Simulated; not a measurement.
# LiRe3: a listed cell, distorted in several ways

How do energy, forces, pressure and gap of LiRe3 change under random distortions, further strains and shifts, swapped elements, other functionals? Each case is one self-consistent run.

Computed with an electronic-structure code (DFT PBEsol, scalar-relativistic, plane waves, PAW, unless a step's input says otherwise).

**1. The structure to begin with**

Symmetry: Fm-3m, No. 225, cubic system. Conventional cell: a = 6.106 Å, b = 6.106 Å, c = 6.106 Å, α = 90.00°, β = 90.00°, γ = 90.00°. Li (site symmetry m-3m) is surrounded by 8 Re at 2.64 Å. Around Re (site symmetry -43m) lie 4 Li at 2.64 Å and 4 Re at 2.64 Å. Around Re (site symmetry m-3m) lie 8 Re at 2.64 Å.

Coordinates:

```cif
data_structure
_symmetry_space_group_name_H-M 'P 1'
_symmetry_Int_Tables_number 1
_cell_length_a 4.3174
_cell_length_b 4.3174
_cell_length_c 4.3174
_cell_angle_alpha 60.000
_cell_angle_beta 60.000
_cell_angle_gamma 60.000
_cell_volume 56.91
loop_
_atom_site_label
_atom_site_type_symbol
_atom_site_fract_x
_atom_site_fract_y
_atom_site_fract_z
_atom_site_occupancy
Li1 Li 0.00000 0.00000 0.00000 1
Re1 Re 0.75000 0.75000 0.75000 1
Re2 Re 0.25000 0.25000 0.25000 1
Re3 Re 0.50000 0.50000 0.50000 1
```

The structure comes from the Materials Project (structure only).

**2. Another functional, on a distorted cell: LDA**

What differs from the listed cell: strain xx, yy, zz, yz, xz, xy = +0.1, +0.1, +0.1, +0.0, +0.0, +0.0 %.

Contents of input.yaml:

```yaml
crystal:
  lattice:
    - [0.0, 3.0555980641, 3.0555980641]
    - [3.0555980641, 0.0, 3.0555980641]
    - [3.0555980641, 3.0555980641, 0.0]
  atoms:
    - { symbol: Li, position: [0.0, 0.0, 0.0] }
    - { symbol: Re, position: [0.75, 0.75, 0.75] }
    - { symbol: Re, position: [0.25, 0.25, 0.25] }
    - { symbol: Re, position: [0.5, 0.5, 0.5] }
basis:
  ecutwfc: 420
kpoints:
  mp_grid: { grid: [12, 12, 12] }
hamiltonian:
  xc: lda
scf:
  occupations: { method: gaussian, width: 0.1 }
output:
  forces: true
  stress: true
  eigenvalues: true
```

Started as:

```console
dft run input.yaml --threads 1 --pin off --max-ram 1331MiB --backend cpu --events-out ev --progress --plain --runs-dir out
```

Standard output (excerpt; [...] marks lines left out):

```text
Warning: RAYON_NUM_THREADS=1 ignored (pool sized by the plan → 1); use --threads N
[...]
Pseudopotentials: kind: paw
Pseudopotential: Li, paw, valence charge 3, recommended cutoff 420 eV (normal), Li.paw
Pseudopotential: Re, paw, valence charge 15, recommended cutoff 420 eV (normal), Re.paw
Functional definition: SPW92
[...]
Crystal: 4 atoms, lattice volume = 57.058 Å³
Basis set: ecut = 420 eV, 1139 PW (Γ)
Bands: 29, of which v1, the nominal top of the filled ones, is band 24 counted from 1 (23 counted from 0)
Symmetry: 48 space group operations
Space group: Fm-3m (ITA 225), of the structure as read, at distance tolerance 3.8e-5 Å
k-points: 72 of 1728
[...]
SCF iter   1: F=—  HF=-32023.566480 eV  |F-HF|=—  |Δ(HF+E_count)|=         —  Δρ=6.99e-3  dr2=2.33e-2  ethr=1.77e-3  ⟨swp⟩=5.0  Hψ=7274  notcnv=0
[...]
SCF iter   6: F=-32023.558354 eV  HF=-32023.558354 eV  |F-HF|=1.12e-8  |Δ(HF+E_count)|=   1.96e-7  Δρ=5.99e-6  dr2=2.46e-8  ethr=2.08e-10  ⟨swp⟩=4.9  Hψ=7019  notcnv=0
[...]
SCF converged after 6 iterations
Free energy (F): -32023.558354 eV
[...]
E sigma→0 (E₀):  -32023.551927 eV
Entropy (-TS):   -0.012854 eV (-3.213 meV/atom)
Fermi energy:    18.776079 eV
[...]
--- Forces (eV/Å), atoms counted from 1 ---
  atom   1  Li    -0.00000000     0.00000000    -0.00000000
  atom   2  Re     0.00000000    -0.00000000    -0.00000000
  atom   3  Re     0.00000000    -0.00000000     0.00000000
  atom   4  Re     0.00000000    -0.00000000    -0.00000000
[...]
--- Stress (GPa, compression-positive) ---
      -15.649603       0.000000       0.000000
       -0.000000     -15.649603      -0.000000
        0.000000      -0.000000     -15.649603
  P = ⅓ Tr σ = -15.6496 GPa (-156.496 kbar)
--- Band table (eV; the first three rows and the last of 72) ---
[...]
```

Wall time 8.9 s (1 thread of an x86-64 CPU, shared host); peak memory 0.39 GiB.

**3. One element swapped, cell strained: Li → K, first probe**

The change: K takes all sites of Li, and lengths are scaled by 1.077 as a first guess of the size; strain xx, yy, zz, yz, xz, xy = +4.0, +4.0, +4.0, +0.0, +0.0, +0.0 %.

Contents of input.yaml:

```yaml
crystal:
  lattice:
    - [0.0, 3.4200858354, 3.4200858354]
    - [3.4200858354, 0.0, 3.4200858354]
    - [3.4200858354, 3.4200858354, 0.0]
  atoms:
    - { symbol: K, position: [0.0, 0.0, 0.0] }
    - { symbol: Re, position: [0.75, 0.75, 0.75] }
    - { symbol: Re, position: [0.25, 0.25, 0.25] }
    - { symbol: Re, position: [0.5, 0.5, 0.5] }
basis:
  ecutwfc: 420
kpoints:
  mp_grid: { grid: [4, 4, 4] }
hamiltonian:
  xc: pbesol
scf:
  occupations: { method: gaussian, width: 0.1 }
output:
  forces: true
  stress: true
  eigenvalues: true
```

Started as:

```console
dft run input.yaml --threads 1 --pin off --max-ram 1331MiB --backend cpu --events-out ev --progress --plain --runs-dir out
```

Standard output (excerpt; [...] marks lines left out):

```text
[...]
SCF converged after 7 iterations
Free energy (F): -33719.535132 eV
[...]
E sigma→0 (E₀):  -33719.513030 eV
Entropy (-TS):   -0.044204 eV (-11.051 meV/atom)
Fermi energy:    14.599464 eV
[...]
--- Forces (eV/Å), atoms counted from 1 ---
  atom   1  K     -0.00000000     0.00000000    -0.00000000
  atom   2  Re    -0.00000000    -0.00000000     0.00000000
  atom   3  Re     0.00000000    -0.00000000    -0.00000000
  atom   4  Re     0.00000000    -0.00000000     0.00000000
[...]
--- Stress (GPa, compression-positive) ---
      -28.977188      -0.000000      -0.000000
        0.000000     -28.977188      -0.000000
        0.000000       0.000000     -28.977188
  P = ⅓ Tr σ = -28.9772 GPa (-289.772 kbar)
--- Band table (eV; the first three rows and the last of 8) ---
[...]
```

Wall time 3 s (1 thread of an x86-64 CPU, shared host); peak memory 0.35 GiB.

**4. One element swapped, cell strained: Li → K**

input.yaml: that of step 3 with these lines changed.

```diff
@@ -13,3 +13,3 @@
 kpoints:
-  mp_grid: { grid: [4, 4, 4] }
+  mp_grid: { grid: [10, 10, 10] }
 hamiltonian:
```

Started as:

```console
dft run input.yaml --threads 1 --pin off --max-ram 1331MiB --backend cpu --events-out ev --progress --plain --runs-dir out
```

Standard output (excerpt; [...] marks lines left out):

```text
Warning: RAYON_NUM_THREADS=1 ignored (pool sized by the plan → 1); use --threads N
[...]
Pseudopotentials: kind: paw
Pseudopotential: K, paw, valence charge 9, recommended cutoff 420 eV (normal), K.paw
Pseudopotential: Re, paw, valence charge 15, recommended cutoff 420 eV (normal), Re.paw
Functional definition: PBEsol
[...]
Crystal: 4 atoms, lattice volume = 80.009 Å³
Basis set: ecut = 420 eV, 1471 PW (Γ), exchange–correlation on 72×72×72 points (8 copies of the dense FFT grid, shifted against one another)
Bands: 33, of which v1, the nominal top of the filled ones, is band 27 counted from 1 (26 counted from 0)
Symmetry: 48 space group operations
Space group: Fm-3m (ITA 225), of the structure as read, at distance tolerance 4.3e-5 Å
k-points: 47 of 1000
[...]
SCF iter   1: F=—  HF=-33719.614396 eV  |F-HF|=—  |Δ(HF+E_count)|=         —  Δρ=1.01e-2  dr2=1.70e-1  ethr=1.77e-3  ⟨swp⟩=5.2  Hψ=5499  notcnv=0
[...]
SCF iter   7: F=-33719.595046 eV  HF=-33719.595046 eV  |F-HF|=8.51e-10  |Δ(HF+E_count)|=   2.48e-8  Δρ=2.05e-6  dr2=3.41e-9  ethr=1.85e-10  ⟨swp⟩=8.0  Hψ=5396  notcnv=0
[...]
SCF converged after 7 iterations
Free energy (F): -33719.595046 eV
[...]
E sigma→0 (E₀):  -33719.582484 eV
Entropy (-TS):   -0.025124 eV (-6.281 meV/atom)
Fermi energy:    14.611570 eV
[...]
--- Forces (eV/Å), atoms counted from 1 ---
  atom   1  K     -0.00000000     0.00000000    -0.00000000
  atom   2  Re     0.00000000     0.00000000    -0.00000000
  atom   3  Re     0.00000000    -0.00000000    -0.00000000
  atom   4  Re     0.00000000    -0.00000000     0.00000000
[...]
--- Stress (GPa, compression-positive) ---
      -29.311524      -0.000000      -0.000000
       -0.000000     -29.311524       0.000000
       -0.000000      -0.000000     -29.311524
  P = ⅓ Tr σ = -29.3115 GPa (-293.115 kbar)
--- Band table (eV; the first three rows and the last of 47) ---
[...]
```

Run time: 10 s. Hardware: 1 thread of an x86-64 CPU, shared host; peak memory 0.43 GiB.

**5. A distortion of lower symmetry**

Against the listed cell: strain xx, yy, zz, yz, xz, xy = -2.0, -1.8, -7.9, +0.0, +1.1, +0.0 %; atoms moved by 0.10 Å root mean square, at most 0.15 Å.

Contents of input.yaml:

```yaml
crystal:
  lattice:
    - [0.0333679893, 2.9982039013, 2.81121494]
    - [3.0239396881, 0.0, 2.8445829294]
    - [2.9905716988, 2.9982039013, 0.0333679893]
  atoms:
    - { symbol: Li, position: [-0.0034407551, 0.0034407551, -0.0034407551] }
    - { symbol: Re, position: [0.7501850893, 0.7498149107, 0.7501850893] }
    - { symbol: Re, position: [0.2746036806, 0.2253963194, 0.2746036806] }
    - { symbol: Re, position: [0.4786519852, 0.5213480148, 0.4786519852] }
basis:
  ecutwfc: 420
kpoints:
  mp_grid: { grid: [12, 12, 12] }
hamiltonian:
  xc: pbesol
scf:
  occupations: { method: gaussian, width: 0.1 }
output:
  forces: true
  stress: true
  eigenvalues: true
```

Started as:

```console
dft run input.yaml --threads 1 --pin off --max-ram 1331MiB --backend cpu --events-out ev --progress --plain --runs-dir out
```

Standard output (excerpt; [...] marks lines left out):

```text
Warning: RAYON_NUM_THREADS=1 ignored (pool sized by the plan → 1); use --threads N
[...]
Pseudopotentials: kind: paw
Pseudopotential: Li, paw, valence charge 3, recommended cutoff 420 eV (normal), Li.paw
Pseudopotential: Re, paw, valence charge 15, recommended cutoff 420 eV (normal), Re.paw
Functional definition: PBEsol
[...]
Crystal: 4 atoms, lattice volume = 50.406 Å³
Basis set: ecut = 420 eV, 967 PW (Γ), exchange–correlation on 60×60×60 points (8 copies of the dense FFT grid, shifted against one another)
Bands: 29, of which v1, the nominal top of the filled ones, is band 24 counted from 1 (23 counted from 0)
Symmetry: 2 space group operations
Space group: C2 (ITA 5), of the structure as read, at distance tolerance 3.7e-5 Å
k-points: 476 of 1728 (time reversal used)
[...]
SCF iter   1: F=—  HF=-32412.904251 eV  |F-HF|=—  |Δ(HF+E_count)|=         —  Δρ=8.22e-3  dr2=4.24e-2  ethr=1.77e-3  ⟨swp⟩=5.3  Hψ=50556  notcnv=0
[...]
SCF iter   6: F=-32412.897795 eV  HF=-32412.897795 eV  |F-HF|=1.32e-8  |Δ(HF+E_count)|=   1.08e-7  Δρ=5.42e-6  dr2=2.14e-8  ethr=2.08e-10  ⟨swp⟩=5.6  Hψ=49009  notcnv=0
[...]
SCF converged after 6 iterations
Free energy (F): -32412.897795 eV
[...]
E sigma→0 (E₀):  -32412.890861 eV
Entropy (-TS):   -0.013867 eV (-3.467 meV/atom)
Fermi energy:    21.969180 eV
[...]
--- Forces (eV/Å), atoms counted from 1 ---
  atom   1  Li    -0.00000000     0.64865700    -0.00000000
  atom   2  Re    -0.00000000    -0.65894937     0.00000000
  atom   3  Re     0.00000000    -3.28657351     0.00000000
  atom   4  Re     0.00000000     3.29692933    -0.00000000
[...]
--- Stress (GPa, compression-positive) ---
       31.545115       0.000000       0.483950
        0.000000      28.585202       0.000000
        0.483950       0.000000      40.132256
  P = ⅓ Tr σ = 33.4209 GPa (334.209 kbar)
--- Band table (eV; the first three rows and the last of 476) ---
[...]
```

It took 82 s on 1 thread of an x86-64 CPU, shared host; peak memory 0.84 GiB.

**6. A random distortion, cell strained**

What differs from the listed cell: strain xx, yy, zz, yz, xz, xy = +0.4, +1.4, -0.5, +0.4, -0.3, -1.0 %; atoms moved by 0.10 Å root mean square, at most 0.13 Å.

Contents of input.yaml:

```yaml
crystal:
  lattice:
    - [-0.0394432225, 3.1105193933, 3.0519346069]
    - [3.0537968643, -0.015752866, 3.0282442503]
    - [3.0345026564, 3.0675348288, 0.003541342]
  atoms:
    - { symbol: Li, position: [0.0033640355, 0.0163877989, -0.0156475146] }
    - { symbol: Re, position: [0.7432850314, 0.7320824985, 0.7462789247] }
    - { symbol: Re, position: [0.2725622944, 0.2600790041, 0.2500524095] }
    - { symbol: Re, position: [0.4807870009, 0.4914523363, 0.5193178182] }
basis:
  ecutwfc: 420
kpoints:
  mp_grid: { grid: [10, 10, 10] }
hamiltonian:
  xc: pbesol
scf:
  occupations: { method: gaussian, width: 0.1 }
output:
  forces: true
  stress: true
  eigenvalues: true
```

Started as:

```console
dft run input.yaml --threads 1 --pin off --max-ram 1331MiB --backend cpu --events-out ev --progress --plain --runs-dir out
```

Standard output (excerpt; [...] marks lines left out):

```text
Warning: RAYON_NUM_THREADS=1 ignored (pool sized by the plan → 1); use --threads N
[...]
Pseudopotentials: kind: paw
Pseudopotential: Li, paw, valence charge 3, recommended cutoff 420 eV (normal), Li.paw
Pseudopotential: Re, paw, valence charge 15, recommended cutoff 420 eV (normal), Re.paw
Functional definition: PBEsol
[...]
Crystal: 4 atoms, lattice volume = 57.651 Å³
Basis set: ecut = 420 eV, 1127 PW (Γ), exchange–correlation on 60×60×60 points (8 copies of the dense FFT grid, shifted against one another)
Bands: 29, of which v1, the nominal top of the filled ones, is band 24 counted from 1 (23 counted from 0)
Symmetry: 1 space group operations
Space group: P1 (ITA 1), of the structure as read, at distance tolerance 3.9e-5 Å
k-points: 504 of 1000 (time reversal used)
[...]
SCF iter   1: F=—  HF=-32413.389671 eV  |F-HF|=—  |Δ(HF+E_count)|=         —  Δρ=7.30e-3  dr2=3.87e-2  ethr=1.77e-3  ⟨swp⟩=5.0  Hψ=50826  notcnv=0
[...]
SCF iter   6: F=-32413.383751 eV  HF=-32413.383751 eV  |F-HF|=1.47e-8  |Δ(HF+E_count)|=   1.17e-7  Δρ=5.35e-6  dr2=2.38e-8  ethr=2.08e-10  ⟨swp⟩=4.9  Hψ=49107  notcnv=0
[...]
SCF converged after 6 iterations
Free energy (F): -32413.383751 eV
[...]
E sigma→0 (E₀):  -32413.376934 eV
Entropy (-TS):   -0.013633 eV (-3.408 meV/atom)
Fermi energy:    18.738446 eV
[...]
--- Forces (eV/Å), atoms counted from 1 ---
  atom   1  Li    -0.11651146     0.35602175    -0.33742445
  atom   2  Re     0.78867866     0.35854620     1.04087076
  atom   3  Re    -0.48025492    -0.82833091    -1.46739507
  atom   4  Re    -0.19192252     0.11377358     0.76399130
[...]
--- Stress (GPa, compression-positive) ---
      -10.127703       5.210268       2.429645
        5.210268     -11.294846       0.803928
        2.429645       0.803928      -8.278631
  P = ⅓ Tr σ = -9.9004 GPa (-99.004 kbar)
--- Band table (eV; the first three rows and the last of 504) ---
[...]
```

Wall time 92 s (1 thread of an x86-64 CPU, shared host); peak memory 0.93 GiB.

Sizes of the forces (eV/Å): Li1 0.50, Re2 1.35, Re3 1.75, Re4 0.80.

**7. Substitution of an element, cell strained: Re → W, first probe**

What differs from the listed cell: W takes all sites of Re, and lengths are scaled by 1.034 as a first guess of the size; strain xx, yy, zz, yz, xz, xy = -3.1, -3.1, -3.1, +0.0, +0.0, +0.0 %.

Contents of input.yaml:

```yaml
crystal:
  lattice:
    - [0.0, 3.0576986459, 3.0576986459]
    - [3.0576986459, 0.0, 3.0576986459]
    - [3.0576986459, 3.0576986459, 0.0]
  atoms:
    - { symbol: Li, position: [0.0, 0.0, 0.0] }
    - { symbol: W, position: [0.75, 0.75, 0.75] }
    - { symbol: W, position: [0.25, 0.25, 0.25] }
    - { symbol: W, position: [0.5, 0.5, 0.5] }
basis:
  ecutwfc: 420
kpoints:
  mp_grid: { grid: [6, 6, 6] }
hamiltonian:
  xc: pbesol
scf:
  occupations: { method: gaussian, width: 0.1 }
output:
  forces: true
  stress: true
  eigenvalues: true
```

Started as:

```console
dft run input.yaml --threads 1 --pin off --max-ram 1331MiB --backend cpu --events-out ev --progress --plain --runs-dir out
```

Standard output (excerpt; [...] marks lines left out):

```text
Warning: RAYON_NUM_THREADS=1 ignored (pool sized by the plan → 1); use --threads N
[...]
Pseudopotentials: kind: paw
Pseudopotential: Li, paw, valence charge 3, recommended cutoff 420 eV (normal), Li.paw
Pseudopotential: W, paw, valence charge 14, recommended cutoff 420 eV (normal), W.paw
Functional definition: PBEsol
[...]
Crystal: 4 atoms, lattice volume = 57.176 Å³
Basis set: ecut = 420 eV, 1139 PW (Γ), exchange–correlation on 60×60×60 points (8 copies of the dense FFT grid, shifted against one another)
Bands: 27, of which v1, the nominal top of the filled ones, is band 23 counted from 1 (22 counted from 0)
Symmetry: 48 space group operations
Space group: Fm-3m (ITA 225), of the structure as read, at distance tolerance 3.9e-5 Å
k-points: 16 of 216
[...]
SCF iter   1: F=—  HF=-30970.608711 eV  |F-HF|=—  |Δ(HF+E_count)|=         —  Δρ=7.57e-3  dr2=5.72e-2  ethr=1.77e-3  ⟨swp⟩=5.3  Hψ=1778  notcnv=0
[...]
SCF iter   6: F=-30970.599104 eV  HF=-30970.599104 eV  |F-HF|=4.45e-9  |Δ(HF+E_count)|=   2.73e-8  Δρ=3.51e-6  dr2=8.09e-9  ethr=2.22e-10  ⟨swp⟩=7.4  Hψ=1676  notcnv=0
[...]
SCF converged after 6 iterations
Free energy (F): -30970.599104 eV
[...]
E sigma→0 (E₀):  -30970.591835 eV
Entropy (-TS):   -0.014538 eV (-3.635 meV/atom)
Fermi energy:    18.896146 eV
[...]
--- Forces (eV/Å), atoms counted from 1 ---
  atom   1  Li    -0.00000000     0.00000000     0.00000000
  atom   2  W     -0.00000000    -0.00000000    -0.00000000
  atom   3  W     -0.00000000    -0.00000000    -0.00000000
  atom   4  W      0.00000000    -0.00000000     0.00000000
[...]
--- Stress (GPa, compression-positive) ---
        7.342889      -0.000000      -0.000000
       -0.000000       7.342889      -0.000000
       -0.000000       0.000000       7.342889
  P = ⅓ Tr σ = 7.3429 GPa (73.429 kbar)
--- Band table (eV; the first three rows and the last of 16) ---
[...]
```

It took 2.9 s on 1 thread of an x86-64 CPU, shared host; peak memory 0.34 GiB.

**8. Substitution of an element, cell strained: Re → W**

input.yaml: that of step 7 with these lines changed.

```diff
@@ -13,3 +13,3 @@
 kpoints:
-  mp_grid: { grid: [6, 6, 6] }
+  mp_grid: { grid: [12, 12, 12] }
 hamiltonian:
@@ -22 +22,2 @@
   eigenvalues: true
+  populations: true
```

Started as:

```console
dft run input.yaml --threads 1 --pin off --max-ram 1331MiB --backend cpu --events-out ev --progress --plain --runs-dir out
```

Standard output (excerpt; [...] marks lines left out):

```text
Warning: RAYON_NUM_THREADS=1 ignored (pool sized by the plan → 1); use --threads N
[...]
Pseudopotentials: kind: paw
Pseudopotential: Li, paw, valence charge 3, recommended cutoff 420 eV (normal), Li.paw
Pseudopotential: W, paw, valence charge 14, recommended cutoff 420 eV (normal), W.paw
Functional definition: PBEsol
[...]
Crystal: 4 atoms, lattice volume = 57.176 Å³
Basis set: ecut = 420 eV, 1139 PW (Γ), exchange–correlation on 60×60×60 points (8 copies of the dense FFT grid, shifted against one another)
Bands: 27, of which v1, the nominal top of the filled ones, is band 23 counted from 1 (22 counted from 0)
Symmetry: 48 space group operations
Space group: Fm-3m (ITA 225), of the structure as read, at distance tolerance 3.9e-5 Å
k-points: 72 of 1728
[...]
SCF iter   1: F=—  HF=-30970.606145 eV  |F-HF|=—  |Δ(HF+E_count)|=         —  Δρ=8.63e-3  dr2=8.08e-2  ethr=1.77e-3  ⟨swp⟩=5.3  Hψ=8033  notcnv=0
[...]
SCF converged after 6 iterations
Free energy (F): -30970.592144 eV
[...]
E sigma→0 (E₀):  -30970.582959 eV
Entropy (-TS):   -0.018370 eV (-4.593 meV/atom)
Fermi energy:    18.876159 eV
[...]
--- Forces (eV/Å), atoms counted from 1 ---
  atom   1  Li    -0.00000000     0.00000000     0.00000000
  atom   2  W     -0.00000000     0.00000000     0.00000000
  atom   3  W      0.00000000    -0.00000000     0.00000000
  atom   4  W      0.00000000    -0.00000000    -0.00000000
[...]
--- Stress (GPa, compression-positive) ---
        8.078024      -0.000000      -0.000000
       -0.000000       8.078024       0.000000
        0.000000      -0.000000       8.078024
  P = ⅓ Tr σ = 8.0780 GPa (80.780 kbar)
--- Band table (eV; the first three rows and the last of 72) ---
[...]
--- Löwdin populations: 4 sites ---
  site symbol       q [e]
     0     Li      2.5717
     1      W     13.9472
     2      W     13.9472
     3      W     14.0658
  spilling = 0.010402 (of n_electrons = 45.000000)
```

It took 12 s on 1 thread of an x86-64 CPU, shared host; peak memory 0.39 GiB.

By site:

```tsv
atom	Löwdin electrons
Li1	2.57
W2	13.95
W3	13.95
W4	14.07
```

The Löwdin counts miss 0.47 of the 45 electrons, which the atomic orbitals do not span, so they are no charges.

**9. All points side by side**

| step | case | energy (meV/atom) | pressure (GPa) | largest force (eV/Å) | gap on the mesh (eV) |
| --- | --- | --- | --- | --- | --- |
| 2 | another functional, on a distorted cell: LDA | n/a | -15.6 | 0.00 | 0.00 |
| 4 | one element swapped, cell strained: Li → K | n/a | -29.3 | 0.00 | 0.00 |
| 5 | a distortion of lower symmetry | +0.0 | 33.4 | 3.30 | 0.00 |
| 6 | a random distortion, cell strained | -121.5* | -9.9 | 1.75 | 0.00 |
| 8 | substitution of an element, cell strained: Re → W | n/a | 8.1 | 0.00 | 0.00 |

Energies are counted from step 5, with the smearing taken to zero; a star marks another k mesh, which can shift energies by itself, so starred rows don't rank against the others. Other atoms or functionals have another zero of energy (n/a). A gap of 0.00 means none on the mesh at this level.

Among the distorted cells of the listed formula and level the largest force, 3.30 eV/Å, comes in step 5, shared by 2 atoms. The distorted cells of the listed formula and level show no gap on the mesh. Spin-orbit coupling is left out for Re, W.
